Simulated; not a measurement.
# GeHO (doublet): PBE, r2SCAN, PBE0, B3LYP, wB97M-V, B2PLYP, RPA-PBE over vertical spin and charge gaps, cc-pVTZ

How well do these functionals follow the top wave-function level for GeHO (doublet) over vertical spin and charge gaps?

Computed with an electronic-structure code, Gaussian basis. Level: cc-pVTZ, all electrons in the functionals, frozen cores in the correlation of double hybrids and RPA.

To be run: PBE, r2SCAN, PBE0, B3LYP, wB97M-V, B2PLYP, RPA-PBE, at charge 0, doublet; charge 0, quartet; charge 1, singlet; charge 1, triplet.

10 further runs of the same task are left out: 6 for a known fault of the program, 4 set aside as unsound or not needed.

### 1 The system

The geometry is a PBE0/def2-TZVP stationary point (not a proven minimum). No spin-orbit coupling is included. The filled d shell of Ge may be among the frozen orbitals whatever the setting's name suggests; the logs give the count.

3 atoms, charge 0, spin multiplicity 2.

Atoms are counted from 1 here; the program's logs count them from 0.

Bond lengths: Ge1–O2 1.786 Å, O2–H3 0.962 Å. Angles: Ge1–O2–H3 114.8°.

No dispersion term is added; wB97M-V holds VV10 nonlocal correlation. B3LYP takes the VWN-RPA correlation.

The geometry shown and the zero of energy belong to the point charge 0, doublet. The yardstick, RCCSDT(Q), and other wave-function levels (R restricted, U unrestricted, valence and pair active spaces) come from earlier runs.

### 2 PBE, charge 0, doublet

in.yaml reads:

```yaml
crystal:
  periodic: [false, false, false]
  atoms:
    - {symbol: Ge, position_ang: [0.000000, 0.013397, 0.343250]}
    - {symbol: O, position_ang: [0.000000, -0.107250, -1.438746]}
    - {symbol: H, position_ang: [0.000000, 0.736912, -1.899543]}
basis:
  gaussian: {orbitals: cc-pVTZ}
magnetization: {spin_polarized: true, initial_magnetization: 1}
hamiltonian: {xc: {name: PBE}}
output: {orbitals: {seedname: orbitals}}
```

Command:

```
> dft run in.yaml --threads 1 --pin off --events-out ev --progress --plain --max-ram 4096MiB --backend cpu
```

Standard output (excerpt; [...] marks lines left out):

```text
Functional definition: PBE
  name "PBE"
  cite "Perdew, Burke & Ernzerhof, Phys. Rev. Lett. 77, 3865 (1996) doi:10.1103/PhysRevLett.77.3865"
  parent pbe
[...]
584 factors; their error is unknown
[...]
mean field -58572.17669097 eV, -2152.4877917458 hartree, gradient 6.8e-6 eV, S^2 0.753075; 4 other end points of the search recorded, 0 dependent functions left out
reference -58572.17672072 eV, -2152.4877928393 hartree; 21, 20 occupied and 66, 67 virtual orbitals, 584 factors
Total energy: -58572.17672072 eV, -2152.4877928393 hartree
```

Wall time 3.2 s (1 thread of AMD EPYC 7R13, shared host).

From the report: ⟨S²⟩ of the determinant 0.753 (pure doublet: 0.75).

### 3 PBE, charge 0, quartet

in.yaml: that of step 2 with these lines changed.

```diff
@@ -8,3 +8,3 @@
   gaussian: {orbitals: cc-pVTZ}
-magnetization: {spin_polarized: true, initial_magnetization: 1}
+magnetization: {spin_polarized: true, initial_magnetization: 3}
 hamiltonian: {xc: {name: PBE}}
```

Same command.

Standard output (excerpt; [...] marks lines left out):

```text
Functional definition: PBE
  name "PBE"
  cite "Perdew, Burke & Ernzerhof, Phys. Rev. Lett. 77, 3865 (1996) doi:10.1103/PhysRevLett.77.3865"
  parent pbe
[...]
584 factors; their error is unknown
[...]
mean field -58568.35659692 eV, -2152.3474058789 hartree, gradient 5.1e-5 eV, S^2 3.752321; 5 other end points of the search recorded, 0 dependent functions left out
reference -58568.35662789 eV, -2152.3474070171 hartree; 22, 19 occupied and 65, 68 virtual orbitals, 584 factors
Total energy: -58568.35662789 eV, -2152.3474070171 hartree
```

Run time: 3 s. Hardware: 1 thread of AMD EPYC 7R13, shared host.

From the report: ⟨S²⟩ of the determinant 3.752 (pure quartet: 3.75).

From charge 0, doublet: +88.1 kcal/mol.

### 4 PBE, charge 1, singlet

in.yaml: that of step 3 with these lines changed.

```diff
@@ -8,3 +8,3 @@
   gaussian: {orbitals: cc-pVTZ}
-magnetization: {spin_polarized: true, initial_magnetization: 3}
+total_charge: 1
 hamiltonian: {xc: {name: PBE}}
```

Launched as before.

Standard output (excerpt; [...] marks lines left out):

```text
Functional definition: PBE
  name "PBE"
  cite "Perdew, Burke & Ernzerhof, Phys. Rev. Lett. 77, 3865 (1996) doi:10.1103/PhysRevLett.77.3865"
  parent pbe
[...]
584 factors; their error is unknown
[...]
mean field -58565.13526089 eV, -2152.2290239633 hartree, gradient 5.5e-5 eV, S^2 0.000000; 0 other end points of the search recorded, 0 dependent functions left out
reference -58565.13529009 eV, -2152.2290250363 hartree; 20, 20 occupied and 67, 67 virtual orbitals, 584 factors
Total energy: -58565.13529009 eV, -2152.2290250363 hartree
```

Run time: 0.66 s. Hardware: 1 thread of AMD EPYC 7R13, shared host.

From charge 0, doublet: +162.4 kcal/mol.

### 5 PBE, charge 1, triplet

in.yaml: that of step 4 with these lines changed.

```diff
@@ -9,2 +9,3 @@
 total_charge: 1
+magnetization: {spin_polarized: true, initial_magnetization: 2}
 hamiltonian: {xc: {name: PBE}}
```

The command is unchanged.

Standard output (excerpt; [...] marks lines left out):

```text
Functional definition: PBE
  name "PBE"
  cite "Perdew, Burke & Ernzerhof, Phys. Rev. Lett. 77, 3865 (1996) doi:10.1103/PhysRevLett.77.3865"
  parent pbe
[...]
584 factors; their error is unknown
[...]
mean field -58561.10556386 eV, -2152.0809353287 hartree, gradient 1.3e-5 eV, S^2 2.003589; 11 other end points of the search recorded, 0 dependent functions left out
reference -58561.10559699 eV, -2152.0809365463 hartree; 21, 19 occupied and 66, 68 virtual orbitals, 584 factors
Total energy: -58561.10559699 eV, -2152.0809365463 hartree
```

It took 6.5 s on 1 thread of AMD EPYC 7R13, shared host.

From the report: ⟨S²⟩ of the determinant 2.004 (pure triplet: 2.00).

From charge 0, doublet: +255.3 kcal/mol.

### 6 r2SCAN, charge 0, doublet

in.yaml: that of step 5 with these lines changed.

```diff
@@ -8,5 +8,3 @@
   gaussian: {orbitals: cc-pVTZ}
-total_charge: 1
-magnetization: {spin_polarized: true, initial_magnetization: 2}
-hamiltonian: {xc: {name: PBE}}
-output: {orbitals: {seedname: orbitals}}
+magnetization: {spin_polarized: true, initial_magnetization: 1}
+hamiltonian: {xc: {name: r2SCAN}}
```

Same command.

Standard output (excerpt; [...] marks lines left out):

```text
Functional definition: r2SCAN
  name "r2SCAN"
  cite "Furness, Kaplan, Ning, Perdew & Sun, J. Phys. Chem. Lett. 11, 8208 (2020) doi:10.1021/acs.jpclett.0c02405"
  cite "Furness, Kaplan, Ning, Perdew & Sun, J. Phys. Chem. Lett. 11, 9248 (2020) doi:10.1021/acs.jpclett.0c03077"
  parent r2scan
[...]
584 factors; their error is unknown
[...]
mean field -58581.50396264 eV, -2152.8305626576 hartree, gradient 1.7e-5 eV, S^2 0.756729; 4 other end points of the search recorded, 0 dependent functions left out
reference -58581.50397396 eV, -2152.8305630736 hartree; 21, 20 occupied and 66, 67 virtual orbitals, 584 factors
Total energy: -58581.50397396 eV, -2152.8305630736 hartree
```

It took 7.5 s on 1 thread of AMD EPYC 7R13, shared host.

From the report: ⟨S²⟩ of the determinant 0.757 (pure doublet: 0.75).

### 7 r2SCAN, charge 0, quartet

in.yaml: that of step 6 with these lines changed.

```diff
@@ -8,3 +8,4 @@
   gaussian: {orbitals: cc-pVTZ}
-magnetization: {spin_polarized: true, initial_magnetization: 1}
+magnetization: {spin_polarized: true, initial_magnetization: 3}
 hamiltonian: {xc: {name: r2SCAN}}
+output: {forces: true}
```

Launched as before.

Standard output:

```text
Functional definition: r2SCAN
  name "r2SCAN"
  cite "Furness, Kaplan, Ning, Perdew & Sun, J. Phys. Chem. Lett. 11, 8208 (2020) doi:10.1021/acs.jpclett.0c02405"
  cite "Furness, Kaplan, Ning, Perdew & Sun, J. Phys. Chem. Lett. 11, 9248 (2020) doi:10.1021/acs.jpclett.0c03077"
  parent r2scan
  parameter k0 = 0.174
  parameter k1 = 0.065
  parameter a1 = 4.9479
  exchange = r2scan_x(k0 = k0, k1 = k1, a1 = a1)
  correlation = r2scan_c
584 factors; their error is unknown
mean field evaluation 1: about -58573.4475 eV, gradient 3.7e1 eV
mean field evaluation 2: about -58536.1330 eV, gradient 9.4e1 eV
mean field evaluation 4: about -58577.5615 eV, gradient 8.3e0 eV
mean field evaluation 8: about -58577.9395 eV, gradient 1.4e-1 eV
mean field evaluation 16: about -58577.9311 eV, gradient 1.3e-4 eV
mean field -58577.93110996 eV, -2152.6992627433 hartree, gradient 3.3e-5 eV, S^2 3.755327; 0 other end points of the search recorded, 0 dependent functions left out
the calculation of the forces begins
reference -58577.93112191 eV, -2152.6992631824 hartree; 22, 19 occupied and 65, 68 virtual orbitals, 584 factors
Total energy: -58577.93112191 eV, -2152.6992631824 hartree
Atom 0 at     0.000000     0.013397     0.343250 Å, force     0.000000     0.264945     0.868322 eV/Å
Atom 1 at     0.000000    -0.107250    -1.438746 Å, force    -0.000000    -0.618208    -1.110675 eV/Å
Atom 2 at     0.000000     0.736912    -1.899543 Å, force     0.000000     0.353263     0.242353 eV/Å
Dipole moment:     0.000000     0.231052    -0.099859 e Å
```

It took 3.6 s on 1 thread of AMD EPYC 7R13, shared host.

From the report: ⟨S²⟩ of the determinant 3.755 (pure quartet: 3.75).

From charge 0, doublet: +82.4 kcal/mol.

### 8 r2SCAN, charge 1, singlet

in.yaml: that of step 7 with these lines changed.

```diff
@@ -8,3 +8,3 @@
   gaussian: {orbitals: cc-pVTZ}
-magnetization: {spin_polarized: true, initial_magnetization: 3}
+total_charge: 1
 hamiltonian: {xc: {name: r2SCAN}}
```

Same command.

Standard output (excerpt; [...] marks lines left out):

```text
Functional definition: r2SCAN
  name "r2SCAN"
  cite "Furness, Kaplan, Ning, Perdew & Sun, J. Phys. Chem. Lett. 11, 8208 (2020) doi:10.1021/acs.jpclett.0c02405"
  cite "Furness, Kaplan, Ning, Perdew & Sun, J. Phys. Chem. Lett. 11, 9248 (2020) doi:10.1021/acs.jpclett.0c03077"
  parent r2scan
[...]
584 factors; their error is unknown
[...]
reference -58574.26504456 eV, -2152.5645373247 hartree; 20, 20 occupied and 67, 67 virtual orbitals, 584 factors
Total energy: -58574.26504456 eV, -2152.5645373247 hartree
Atom 0 at     0.000000     0.013397     0.343250 Å, force     0.000000    -0.390740    -2.081863 eV/Å
Atom 1 at     0.000000    -0.107250    -1.438746 Å, force    -0.000000     0.042781     2.799102 eV/Å
Atom 2 at     0.000000     0.736912    -1.899543 Å, force     0.000000     0.347959    -0.717238 eV/Å
Dipole moment:     0.000000     0.318227     0.195010 e Å
```

Run time: 1.9 s. Hardware: 1 thread of AMD EPYC 7R13, shared host.

From charge 0, doublet: +166.9 kcal/mol.

### 9 r2SCAN, charge 1, triplet

in.yaml: that of step 8 with these lines changed.

```diff
@@ -9,3 +9,3 @@
 total_charge: 1
+magnetization: {spin_polarized: true, initial_magnetization: 2}
 hamiltonian: {xc: {name: r2SCAN}}
-output: {forces: true}
```

Same command.

Standard output (excerpt; [...] marks lines left out):

```text
Functional definition: r2SCAN
  name "r2SCAN"
  cite "Furness, Kaplan, Ning, Perdew & Sun, J. Phys. Chem. Lett. 11, 8208 (2020) doi:10.1021/acs.jpclett.0c02405"
  cite "Furness, Kaplan, Ning, Perdew & Sun, J. Phys. Chem. Lett. 11, 9248 (2020) doi:10.1021/acs.jpclett.0c03077"
  parent r2scan
[...]
584 factors; their error is unknown
[...]
mean field -58570.41975343 eV, -2152.4232254823 hartree, gradient 6.8e-6 eV, S^2 2.008584; 11 other end points of the search recorded, 0 dependent functions left out
reference -58570.41976582 eV, -2152.4232259375 hartree; 21, 19 occupied and 66, 68 virtual orbitals, 584 factors
Total energy: -58570.41976582 eV, -2152.4232259375 hartree
```

It took 22 s on 1 thread of AMD EPYC 7R13, shared host.

From the report: ⟨S²⟩ of the determinant 2.009 (pure triplet: 2.00).

From charge 0, doublet: +255.6 kcal/mol.

### 10 PBE0, charge 0, doublet

in.yaml: that of step 9 with these lines changed.

```diff
@@ -8,4 +8,4 @@
   gaussian: {orbitals: cc-pVTZ}
-total_charge: 1
-magnetization: {spin_polarized: true, initial_magnetization: 2}
-hamiltonian: {xc: {name: r2SCAN}}
+magnetization: {spin_polarized: true, initial_magnetization: 1}
+hamiltonian: {xc: {name: PBE0}}
+output: {orbitals: {seedname: orbitals}}
```

Same command.

Standard output (excerpt; [...] marks lines left out):

```text
Functional definition: PBE0
  name "PBE0"
  cite "Adamo & Barone, J. Chem. Phys. 110, 6158 (1999) doi:10.1063/1.478522"
  cite "Perdew, Burke & Ernzerhof, Phys. Rev. Lett. 77, 3865 (1996) doi:10.1103/PhysRevLett.77.3865"
  parent pbe
[...]
641 factors; their error is unknown
[...]
mean field -58573.46627725 eV, -2152.5351831674 hartree, gradient 5.6e-6 eV, S^2 0.754736; 1 other end points of the search recorded, 0 dependent functions left out
reference -58573.46629967 eV, -2152.5351839913 hartree; 21, 20 occupied and 66, 67 virtual orbitals, 641 factors
Total energy: -58573.46629967 eV, -2152.5351839913 hartree
```

Run time: 3.2 s. Hardware: 1 thread of AMD EPYC 7R13, shared host.

From the report: ⟨S²⟩ of the determinant 0.755 (pure doublet: 0.75).

The fields below are evaluated on a grid from the run's orbitals.

Frontier orbitals at PBE0/cc-pVTZ (alpha spin), with the share of their density that lies nearest to each atom:

| orbital | energy (eV) | lies on |
| --- | --- | --- |
| HOMO-1 | -9.11 | Ge1 50 %; O2 44 % |
| HOMO | -4.74 | Ge1 87 %; O2 8 % |
| LUMO | -2.33 | Ge1 86 %; O2 12 % |

ELF in a plane through or near 3 of the atoms.

Ten even steps from '0' (0.00) to '9' (0.97):
```
0000000000000000000000000000
0000000000000000000110000000
0000000000000000003454310000
0000000000010000014788752000
0000000012455310026999986300
0000000024677631137999998510
0000000025889862136899998630
0000000025888775223579998630
0000000135774286223236998630
0000000246872385256524787520
0000001489998762265533786410
0000001489996432145524776310
0000001379973223322236875200
0000000146531125666678864100
0000000011000026899998863100
0000000000000037999999753000
0000000000000158999998631000
0000000000000146888876310000
0000000000000013456542100000
0000000000000000111110000000
```
The map spans 7.9 Å across and 6.0 Å up, centred on the molecule. Atoms in the plane (x, y in Å): Ge1 (1.4, -0.1), O2 (-0.4, 0.4), H3 (-1.0, -0.3).

On the surface of density 0.002 e/bohr³ the electrostatic potential runs from -1.32 V near O2 to 2.21 V near H3.

The spin density lies nearest to Ge1 89 %; O2 7 %.

### 11 PBE0, charge 0, quartet

in.yaml: that of step 10 with these lines changed.

```diff
@@ -8,4 +8,4 @@
   gaussian: {orbitals: cc-pVTZ}
-magnetization: {spin_polarized: true, initial_magnetization: 1}
+magnetization: {spin_polarized: true, initial_magnetization: 3}
 hamiltonian: {xc: {name: PBE0}}
-output: {orbitals: {seedname: orbitals}}
+output: {forces: true, orbitals: {seedname: orbitals}}
```

Launched as before.

Standard output (excerpt; [...] marks lines left out):

```text
Functional definition: PBE0
  name "PBE0"
  cite "Adamo & Barone, J. Chem. Phys. 110, 6158 (1999) doi:10.1063/1.478522"
  cite "Perdew, Burke & Ernzerhof, Phys. Rev. Lett. 77, 3865 (1996) doi:10.1103/PhysRevLett.77.3865"
  parent pbe
[...]
641 factors; their error is unknown
[...]
mean field -58569.78835961 eV, -2152.4000221874 hartree, gradient 2.4e-5 eV, S^2 3.755097; 1 other end points of the search recorded, 0 dependent functions left out
[...]
reference -58569.78838307 eV, -2152.4000230492 hartree; 22, 19 occupied and 65, 68 virtual orbitals, 641 factors
Total energy: -58569.78838307 eV, -2152.4000230492 hartree
Atom 0 at     0.000000     0.013397     0.343250 Å, force     0.000000     0.275608     0.969595 eV/Å
Atom 1 at     0.000000    -0.107250    -1.438746 Å, force     0.000000    -0.523174    -1.277689 eV/Å
Atom 2 at     0.000000     0.736912    -1.899543 Å, force     0.000000     0.247565     0.308094 eV/Å
Dipole moment:     0.000000     0.234616    -0.106990 e Å
```

Wall time 2.4 s (1 thread of AMD EPYC 7R13, shared host).

From the report: ⟨S²⟩ of the determinant 3.755 (pure quartet: 3.75).

From charge 0, doublet: +84.8 kcal/mol.

(Continued in part 2 of 3.)
